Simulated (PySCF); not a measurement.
# CaF (SMILES [F][Ca]) at U-wB97X/def2-TZVPP

Aim: the vertical doublet–quartet gap of CaF at U-wB97X/def2-TZVPP, from 2 runs. The job is set up through a Python script.

The calculation is run with PySCF 2.14.0.

7 further runs of the same task are left out: 1 that didn't finish, 6 set aside as unsound or not needed.

## Step 1: The system as given

CaF has 2 atoms, charge 0, and is taken as a doublet. As SMILES, `[F][Ca]`. Geometry: a GFN2-xTB relaxation, a rough one for these elements and not checked as a minimum.

Bond lengths: F1–Ca2 1.853 Å.

## Step 2: The energy at U-wB97X/def2-TZVPP

File job.py:

```python
from pyscf import gto, dft

mol = gto.Mole()
mol.atom = '''
F      0.000000     0.000000     0.000000
Ca     0.000000     0.000000     3.501568
'''
mol.max_memory = 1860
mol.unit = 'bohr'
mol.spin = 1
mol.basis = 'def2-tzvpp'
mol.verbose = 4
mol.build()

calc0 = dft.UKS(mol)
calc0.xc = 'wb97x'
calc0.grids.level = 5
calc0.conv_tol = 1e-10
calc0.kernel()
if not calc0.converged:
    calc0 = calc0.newton().run(calc0.mo_coeff, calc0.mo_occ)

e_final = calc0.e_tot
print(f'total energy: {e_final:.8f} hartree')
```

On the command line:

```console
$ OMP_NUM_THREADS=1 python job.py
```

Log:

```text
PySCF version 2.14.0

[INPUT] num. atoms = 2
[INPUT] num. electrons = 29
[INPUT] charge = 0
[INPUT] spin (= nelec alpha-beta = 2S) = 1
[INPUT] symmetry False subgroup None
[INPUT] Mole.unit = bohr
[INPUT] Symbol           X                Y                Z      unit          X                Y                Z       unit  Magmom
[INPUT]  1 F      0.000000000000   0.000000000000   0.000000000000 AA    0.000000000000   0.000000000000   0.000000000000 Bohr   0.0
[INPUT]  2 Ca     0.000000000000   0.000000000000   1.852949988087 AA    0.000000000000   0.000000000000   3.501568000000 Bohr   0.0

nuclear repulsion = 51.4055417458693
number of shells = 25
number of NR pGTOs = 119
number of NR cGTOs = 67
basis = def2-tzvpp
ecp = {}

******** <class 'pyscf.dft.uks.UKS'> ********
method = UKS
initial guess = minao
damping factor = 0
level_shift factor = 0
DIIS = <class 'pyscf.scf.diis.CDIIS'>
diis_start_cycle = 1
diis_space = 8
diis_damp = 0
SCF conv_tol = 1e-10
SCF conv_tol_grad = None
SCF max_cycles = 50
direct_scf = True
direct_scf_tol = 1e-13
number electrons alpha = 15  beta = 14
XC library pyscf.dft.libxc version 7.0.0
    S. Lehtola, C. Steigemann, M. J.T. Oliveira, and M. A.L. Marques.,  SoftwareX 7, 1–5 (2018)
XC functionals = wb97x
radial grids:
    Treutler-Ahlrichs [JCP 102, 346 (1995); DOI:10.1063/1.469408] (M4) radial grids

becke partition: Becke, JCP 88, 2547 (1988); DOI:10.1063/1.454033
pruning grids: <function nwchem_prune>
grids dens level: 5
symmetrized grids: False
atomic radii adjust function: <function treutler_atomic_radii_adjust>
small_rho_cutoff = 0
Set gradient conv threshold to 1e-05
tot grids = 88616
init E= -777.350461622245
[... the frontier-level lines of each cycle are left out ...]


cycle= 1 E= -777.367461716635  delta_E= -0.017  |g|= 0.571  |ddm|= 1.03
cycle= 2 E= -777.249782774035  delta_E= 0.118  |g|= 0.918  |ddm|= 0.667
cycle= 3 E= -777.496152246055  delta_E= -0.246  |g|= 0.0316  |ddm|= 0.353
cycle= 4 E= -777.497548183442  delta_E= -0.0014  |g|= 0.0137  |ddm|= 0.0796
cycle= 5 E= -777.498063944768  delta_E= -0.000516  |g|= 0.00657  |ddm|= 0.0491
cycle= 6 E= -777.498300277997  delta_E= -0.000236  |g|= 0.00371  |ddm|= 0.0361
cycle= 7 E= -777.498394792252  delta_E= -9.45e-05  |g|= 0.00161  |ddm|= 0.0265
cycle= 8 E= -777.498412681751  delta_E= -1.79e-05  |g|= 0.000739  |ddm|= 0.0115
cycle= 9 E= -777.49841611068  delta_E= -3.43e-06  |g|= 0.000163  |ddm|= 0.0061
cycle= 10 E= -777.49841624994  delta_E= -1.39e-07  |g|= 3.78e-05  |ddm|= 0.00126
cycle= 11 E= -777.498416254117  delta_E= -4.18e-09  |g|= 6.93e-06  |ddm|= 0.000223
cycle= 12 E= -777.498416254214  delta_E= -9.71e-11  |g|= 1.85e-06  |ddm|= 4.25e-05
Extra cycle  E= -777.498416254219  delta_E= -4.66e-12  |g|= 1.8e-06  |ddm|= 6.43e-06
converged SCF energy = -777.498416254219  <S^2> = 0.75038599  2S+1 = 2.000386
total energy: -777.49841625 hartree
```

Wall time 11 s (1 thread of Arm Neoverse V1, shared host); peak memory 0.33 GiB.

## Step 3: The quartet

File input.py:

```python
from pyscf import gto, dft

mol = gto.M(
    atom='F 0.000000 0.000000 0.000000; Ca 0.000000 0.000000 1.852950',
    spin=3,
    charge=0,
    max_memory=1860,
    verbose=3,
    basis='def2-tzvpp',
)

myscf = dft.UKS(mol, xc='wb97x')
myscf.conv_tol = 1e-10
myscf.grids.level = 5
myscf.kernel()
if not myscf.converged:
    myscf = myscf.newton().run(myscf.mo_coeff, myscf.mo_occ)

e_tot = myscf.e_tot
print(f'total energy: {e_tot:.8f} hartree')
```

On the command line:

```console
$ OMP_NUM_THREADS=1 python input.py
```

Log:

```text
WARN: HOMO 0.0140455406690276 >= LUMO -0.614277937995427

WARN: HOMO -0.150974528438908 >= LUMO -0.387972013432794

WARN: HOMO -0.15058300920532 >= LUMO -0.333163689806504

WARN: HOMO -0.151655263087193 >= LUMO -0.33430260207885

WARN: HOMO -0.152153807401774 >= LUMO -0.327906548202321

WARN: HOMO -0.152140415840513 >= LUMO -0.326058267942472

WARN: HOMO -0.152178281232267 >= LUMO -0.325209901682783

WARN: HOMO -0.15222817191551 >= LUMO -0.325011098119234

WARN: HOMO -0.152249207365919 >= LUMO -0.325060216875215

WARN: HOMO -0.152265343751573 >= LUMO -0.325129268267673

WARN: HOMO -0.152272343778783 >= LUMO -0.325168854611988

WARN: HOMO -0.152269048940767 >= LUMO -0.325154895434117

WARN: HOMO -0.152255269138379 >= LUMO -0.325154741054327

WARN: HOMO -0.15225513911605 >= LUMO -0.325146412960486

WARN: HOMO -0.152252955886595 >= LUMO -0.325146916518243

WARN: HOMO -0.152251837928269 >= LUMO -0.325143412597392

WARN: HOMO -0.15225222102562 >= LUMO -0.325143437987094

WARN: HOMO -0.152252261768901 >= LUMO -0.325143312750143

converged SCF energy = -777.167657060033  <S^2> = 3.7522648  2S+1 = 4.0011323
total energy: -777.16765706 hartree
```

Run time: 15 s. Hardware: 1 thread of Arm Neoverse V1, shared host; peak memory 0.33 GiB.

## Step 4: Outcome

Level: U-wB97X/def2-TZVPP.

| quantity | value |
| --- | --- |
| doublet: total energy | -777.49842 Eh |
| doublet: dipole moment | 2.04 D |
| doublet: HOMO energy (highest over α and β) | -5.53 eV |
| doublet: LUMO energy (lowest over α and β) | 0.45 eV |
| doublet: ⟨S²⟩ | 0.750 |
| quartet: total energy | -777.16766 Eh |
| quartet: dipole moment | 3.07 D |
| quartet: HOMO energy (highest over α and β) | -4.14 eV |
| quartet: ⟨S²⟩ | 3.752 |
| vertical energy of the quartet above the doublet | 9.000 eV |

**Reading.** At this shape the quartet lies 9.00 eV (208 kcal/mol) above the doublet.
